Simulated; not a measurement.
# Cu(NH3)Me (CH₆CuN): inputs that go wrong

2 inputs were typed for Cu(NH3)Me (CH₆CuN). Each is run as it stands; the log then has to tell whether the result can be used.

Method: the settings change from run to run; program: unnamed code, Gaussian basis.

### Step 1. The molecule

The geometry comes from an earlier relaxation with PBE0-D4 in a triple-zeta def2 set; it is a stationary point, not always the lowest conformer.

9 atoms, charge 0, spin multiplicity 1.

Atoms are counted from 1 here; the program's logs count them from 0.

Bond lengths: Cu1–N2 1.977 Å, Cu1–C6 1.902 Å, N2–H3 1.015 Å, N2–H4 1.015 Å, N2–H5 1.015 Å, C6–H7 1.095 Å, C6–H8 1.095 Å, C6–H9 1.095 Å. Angles: N2–Cu1–C6 180.0°, Cu1–N2–H3 111.2°, Cu1–N2–H4 111.2°, Cu1–N2–H5 111.2°, H3–N2–H4 107.7°, H3–N2–H5 107.7°, H4–N2–H5 107.7°, Cu1–C6–H7 111.3°, Cu1–C6–H8 111.3°, Cu1–C6–H9 111.3°, H7–C6–H8 107.6°, H7–C6–H9 107.6°, H8–C6–H9 107.6°.

### Step 2. Attempt 1

in.yaml reads:

```yaml
crystal:
  periodic: [false, false, false]
  atoms:
    - {symbol: Cu, position_ang: [0.000071, 0.000172, -0.023183]}
    - {symbol: N, position_ang: [-0.003530, -0.014039, 1.953516]}
    - {symbol: H, position_ang: [-0.421686, 0.832435, 2.326304]}
    - {symbol: H, position_ang: [0.939908, -0.079721, 2.322237]}
    - {symbol: H, position_ang: [-0.530843, -0.802779, 2.314314]}
    - {symbol: C, position_ang: [0.003490, 0.013839, -1.925141]}
    - {symbol: H, position_ang: [-1.016531, 0.024314, -2.324444]}
    - {symbol: H, position_ang: [0.507978, -0.871066, -2.328168]}
    - {symbol: H, position_ang: [0.521152, 0.896844, -2.315427]}
basis:
  gaussian: {orbitals: aug-cc-pVDZ, fitting: {mean_field: cc-pVTZ-jkfit}, point_charges: [{charge: 2.00, position_ang: [5.387, 0.313, -0.314]}]}
magnetization: {spin_polarized: true, initial_magnetization: 2}
hamiltonian: {xc: {name: M06-2X}}
scf: {lower_state_search: light}
```

Command:

```
$ dft run in.yaml --threads 4 --pin off --events-out ev --progress --plain --max-ram 3916MiB
```

The program printed:

```text
Error: YAML parse error: error: line 16 column 19: hamiltonian.xc: no functional is named "M06-2X"; the names, which are not case-sensitive, are SVWN5, SPW92, PBE, PBE0, PBEsol, revPBE, revPBE0, RPBE, rPW86-PBE, HSE06, wPBEh, LC-wPBE, HISS, HF, BLYP, B3LYP, B3LYP5, BHLYP, CAM-B3LYP, r2SCAN, r2SCANh, r2SCAN0, r2SCAN50, B97, wB97, wB97X, wB97X-V, B97M-V, wB97M-V, B2PLYP, B2GP-PLYP, PBE0-DH, PBE-QIDH
  --> <input>:16:19
   |
14 |   gaussian: {orbitals: aug-cc-pVDZ, fitting: {mean_field: cc-pVTZ-jkfit}, point_cha…
15 | magnetization: {spin_polarized: true, initial_magnetization: 2}
16 | hamiltonian: {xc: {name: M06-2X}}
   |                   ^ hamiltonian.xc: no functional is named "M06-2X"; the names, which are not case-sensitive, are SVWN5, SPW92, PBE, PBE0, PBEsol, revPBE, revPBE0, RPBE, rPW86-PBE, HSE06, wPBEh, LC-wPBE, HISS, HF, BLYP, B3LYP, B3LYP5, BHLYP, CAM-B3LYP, r2SCAN, r2SCANh, r2SCAN0, r2SCAN50, B97, wB97, wB97X, wB97X-V, B97M-V, wB97M-V, B2PLYP, B2GP-PLYP, PBE0-DH, PBE-QIDH
17 | scf: {lower_state_search: light}
   |
```

Run time: 0.05 s. Hardware: 4 threads of Arm Neoverse V2, shared host.

Diagnosis: The program refused the input. The method's name isn't one that the program takes here. It also asks for charge 0 and multiplicity 3, another species or state than the molecule above. Cure: name a functional that the program knows, and remove the point charge, and set charge and spin to those of the species named.

### Step 3. Attempt 2

in.yaml reads:

```yaml
crystal:
  periodic: [false, false, false]
  atoms:
    - {symbol: Cu, position_ang: [0.000050, 0.000103, -0.016228]}
    - {symbol: N, position_ang: [-0.002471, -0.009827, 1.367461]}
    - {symbol: H, position_ang: [-0.253011, 0.582705, 1.395783]}
    - {symbol: H, position_ang: [0.657936, -0.055804, 1.393342]}
    - {symbol: H, position_ang: [-0.318506, -0.481668, 1.388589]}
    - {symbol: C, position_ang: [0.002443, 0.008304, -1.347599]}
    - {symbol: H, position_ang: [-0.711572, 0.014589, -1.394666]}
    - {symbol: H, position_ang: [0.355585, -0.522639, -1.629717]}
    - {symbol: H, position_ang: [0.312691, 0.627791, -1.620799]}
basis:
  gaussian: {orbitals: "6-31G*"}
hamiltonian: {xc: {name: B97}}
scf: {omitted_lower_state_checks: [starts]}
output: {forces: true}
```

Launched as before.

The program printed:

```text
Functional definition: B97
  name "B97"
  cite "Becke, J. Chem. Phys. 107, 8554 (1997) doi:10.1063/1.475007"
  parameter cx = 0.1943
  parameter cx0 = 0.8094
  parameter cx1 = 0.5073
  parameter cx2 = 0.7481
  parameter css0 = 0.1737
  parameter css1 = 2.3487
  parameter css2 = -2.4868
  parameter cos0 = 0.9454
  parameter cos1 = 0.7471
  parameter cos2 = -4.5961
  exchange = spin_sum(e_x_unif_s*poly(b97_u_x, cx0, cx1, cx2)) + cx*exact_x
  correlation = spin_sum(e_c_pw_same_spin*poly(b97_u_same, css0, css1, css2))
      + integral(e_c_pw_opposite_spin*poly(b97_u_opposite, cos0, cos1, cos2))
these checks for a lower state are left out or cut short: starts
797 factors; integrals over basis functions are off by at most 8.6e-4 eV
mean field evaluation 1: about -47171.5455 eV, gradient 1.1e2 eV
mean field evaluation 2: about -47127.8327 eV, gradient 1.7e2 eV
mean field evaluation 4: about -47194.2218 eV, gradient 1.9e1 eV
mean field evaluation 8: about -47194.7211 eV, gradient 3.9e-1 eV
mean field evaluation 16: about -47195.1046 eV, gradient 6.0e-5 eV
mean field -47195.10455886 eV, -1734.3881025471 hartree, gradient 7.5e-5 eV, S^2 0.000000; 0 other end points of the search recorded, 0 dependent functions left out
the calculation of the forces begins
reference -47195.10458857 eV, -1734.3881036392 hartree; 24, 24 occupied and 54, 54 virtual orbitals, 797 factors
Total energy: -47195.10458857 eV, -1734.3881036392 hartree
Atom 0 at     0.000050     0.000103    -0.016228 Å, force     1.165951    -0.060518     1.061518 eV/Å
Atom 1 at    -0.002471    -0.009827     1.367461 Å, force    29.040651    34.173838    21.569231 eV/Å
Atom 2 at    -0.253011     0.582705     1.395783 Å, force   -24.881949    57.619790     5.621717 eV/Å
Atom 3 at     0.657936    -0.055804     1.393342 Å, force    54.863450    -4.039619     4.841270 eV/Å
Atom 4 at    -0.318506    -0.481668     1.388589 Å, force   -59.340417   -87.995816     7.138873 eV/Å
Atom 5 at     0.002443     0.008304    -1.347599 Å, force     4.219303     7.795272    -0.806778 eV/Å
Atom 6 at    -0.711572     0.014589    -1.394666 Å, force   -42.701300    -0.093059    -5.308552 eV/Å
Atom 7 at     0.355585    -0.522639    -1.629717 Å, force    23.369062   -37.000990   -20.370243 eV/Å
Atom 8 at     0.312691     0.627791    -1.620799 Å, force    14.265249    29.601103   -13.747036 eV/Å
Dipole moment:    -0.081122     0.019678     0.557058 e Å
Checks for a lower state left out: starts
```

Run time: 2.5 s. Hardware: 4 threads of Arm Neoverse V2, shared host.

Diagnosis: It ended without an error, which proves nothing about the input. The geometry is squeezed well below its size. The shortest distance is 0.57 Å (N2–H5), against 1.02 Å in the relaxed molecule. Its energy is no property of the relaxed molecule. Fix: use the relaxed coordinates.

### Step 4. Summary

```
attempt               level      ended                                                    cause    time
      1  M06-2X/aug-cc-pVDZ    refused  the method's name isn't one that the program takes here  0.05 s
      2          B97/6-31G*  converged             the geometry is squeezed well below its size   2.5 s
```

**Reading.** 1 refused, 1 converged. A refusal costs next to no computing time. The dangerous case is the input that converges on a wrong geometry, charge, spin, basis or grid: often only a look at the input shows it.
